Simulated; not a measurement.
## Molecular dynamics of Rb₂AlTlH₆

The input (input.yaml):

```yaml
crystal:
  lattice:
    - [8.967139, 4.483569, 4.483569]
    - [4.483569, 8.967139, 4.483569]
    - [4.483569, 4.483569, 8.967139]
  atoms:
    - { symbol: Rb, position: [0.13103523, 0.10394553, 0.08618999] }
    - { symbol: Rb, position: [0.40286702, 0.38282946, 0.32564286] }
    - { symbol: Al, position: [0.22184074, 0.23112149, 0.31765676] }
    - { symbol: Tl, position: [-0.02063263, 0.03077687, 0.00752191] }
    - { symbol: H, position: [0.51628896, 0.15177167, 0.13231867] }
    - { symbol: H, position: [0.34615245, 0.86715235, 0.49262727] }
    - { symbol: H, position: [-0.00439284, 0.68607189, 0.16577127] }
    - { symbol: H, position: [0.12626704, 0.18718693, 0.56093348] }
    - { symbol: H, position: [0.47182452, 0.26802579, 0.85862201] }
    - { symbol: H, position: [1.03117704, 0.26560374, 0.31830573] }
    - { symbol: Rb, position: [0.66747763, 0.62222982, 0.61540884] }
    - { symbol: Rb, position: [0.86818113, 0.84034715, 0.90689128] }
    - { symbol: Al, position: [0.83033058, 0.69741265, 0.73499653] }
    - { symbol: Tl, position: [0.46209563, 0.52035092, 0.51786291] }
    - { symbol: H, position: [0.13084376, 0.55319446, 0.637579] }
    - { symbol: H, position: [0.71559071, 0.5454428, 0.86122319] }
    - { symbol: H, position: [0.71570028, 0.02446442, 0.57070838] }
    - { symbol: H, position: [0.81972487, 0.53322977, 0.01229675] }
    - { symbol: H, position: [0.95838025, 0.71818148, 0.44539191] }
    - { symbol: H, position: [0.31932837, 1.07767817, 0.74985364] }
basis:
  ecutwfc: 420.0
kpoints:
  mp_grid: { grid: [2, 2, 2] }
hamiltonian:
  xc: lda
scf:
  occupations: { method: fermi_dirac, width: 0.16 }
  lower_state_search: "off"
md:
  timestep: 0.75
  n_steps: 260
  ensemble: nvt_langevin
  temperature: 1440.0
  initial_velocities: maxwell_boltzmann
  seed: 575883
  friction: 0.02
  temperature_schedule:
    - { n_steps: 195, end_temperature: 300.0 }
    - { n_steps: 65, end_temperature: 300.0 }
```

Run as:

```bash
$ dft run input.yaml --threads 1 --pin off --max-ram 3072MiB --backend cpu --events-out ev --progress --plain --runs-dir out
```

It goes on from the last frame of an earlier run, with new velocities.

Output, in part (step lines):

```
md step     0: t =     0.00 fs  T =  1368.0 K (target 1440.0 K)  F+E_penalty+E_count = -36188.33825399 eV  E_kin = 3.536554 eV  (8 SCF iters)
md step     1: t =     0.75 fs  T =  1415.4 K (target 1437.1 K)  F+E_penalty+E_count = -36188.39181538 eV  E_kin = 3.659182 eV  (7 SCF iters)
md step     2: t =     1.50 fs  T =  1362.6 K (target 1431.2 K)  F+E_penalty+E_count = -36188.44640707 eV  E_kin = 3.522639 eV  (7 SCF iters)
md step     3: t =     2.25 fs  T =  1367.2 K (target 1425.4 K)  F+E_penalty+E_count = -36188.49762403 eV  E_kin = 3.534412 eV  (7 SCF iters)
md step     4: t =     3.00 fs  T =  1416.6 K (target 1419.5 K)  F+E_penalty+E_count = -36188.53642049 eV  E_kin = 3.662072 eV  (7 SCF iters)
md step     5: t =     3.75 fs  T =  1363.3 K (target 1413.7 K)  F+E_penalty+E_count = -36188.55804293 eV  E_kin = 3.524342 eV  (5 SCF iters)
md step     6: t =     4.50 fs  T =  1349.3 K (target 1407.8 K)  F+E_penalty+E_count = -36188.55549575 eV  E_kin = 3.488245 eV  (5 SCF iters)
md step     7: t =     5.25 fs  T =  1239.6 K (target 1402.0 K)  F+E_penalty+E_count = -36188.53739019 eV  E_kin = 3.204648 eV  (5 SCF iters)
[... lines left out ...]
md step   259: t =   194.25 fs  T =   442.3 K (target 300.0 K)  F+E_penalty+E_count = -36189.93228901 eV  E_kin = 1.143330 eV  (4 SCF iters)
md step   260: t =   195.00 fs  T =   436.3 K (target 300.0 K)  F+E_penalty+E_count = -36189.92127490 eV  E_kin = 1.127803 eV  (7 SCF iters)
```

The steps, from the saved trajectory:

```
time (fs)  T (K)  potential energy less start (eV)
      0.0   1368                             0.000
      6.0   1274                            -0.190
     12.0   1278                            -0.631
     18.0   1188                            -0.809
     24.0    999                            -0.392
     30.0   1030                            -0.309
     36.0   1151                            -0.748
     42.0   1168                            -0.653
     48.0    980                            -0.189
     54.0    946                            -0.014
     60.0   1095                            -0.615
     66.0   1051                            -0.588
     72.0   1226                            -0.820
     78.0   1199                            -0.877
     84.0    821                            -0.194
     90.0    850                            -0.266
     96.0    895                            -0.466
    102.0    990                            -0.995
    108.0    709                            -0.467
    114.0    594                            -0.561
    120.0    653                            -0.951
    126.0    731                            -1.511
    132.0    567                            -1.252
    138.0    471                            -1.341
    144.0    471                            -1.486
    150.0    467                            -1.544
    156.0    320                            -1.279
    162.0    467                            -1.567
    168.0    413                            -1.394
    174.0    496                            -1.606
    180.0    465                            -1.757
    186.0    461                            -1.729
    192.0    448                            -1.640
```

The run went to its last step. The schedule's set-point averaged 396 K over the second half and the system 554 K, so it lags behind the ramp. A run of 0.2 ps of so small a system gives no equilibrium averages. Limits of this set-up: coarse k mesh.

Mean squared displacements from the first frame to the last, about the centre of mass: Rb 0.18 Å², Al 0.20 Å², Tl 0.12 Å², H 0.70 Å².

Last frame:

```xyz
20
Lattice="8.9671 4.4836 4.4836 4.4836 8.9671 4.4836 4.4836 4.4836 8.9671" Properties=species:S:1:pos:R:3
Rb 2.327 1.929 1.588
Rb 6.686 6.467 6.509
Al 4.152 4.597 4.724
Tl -0.119 -0.029 0.183
H 5.591 5.022 4.371
H 9.223 11.457 9.286
H 4.031 6.716 4.623
H 4.218 4.501 6.398
H 8.434 8.809 10.610
H 11.643 8.800 8.698
Rb 11.037 11.175 11.440
Rb 15.318 15.755 16.102
Al 14.095 13.426 12.935
Tl 8.899 9.338 8.780
H 6.729 9.169 8.353
H 14.227 11.812 13.137
H 9.073 5.929 7.882
H 9.609 9.436 5.617
H 13.567 12.971 11.257
H 10.771 13.423 13.227
```

The run took 10 min on 1 CPU thread of a shared host.
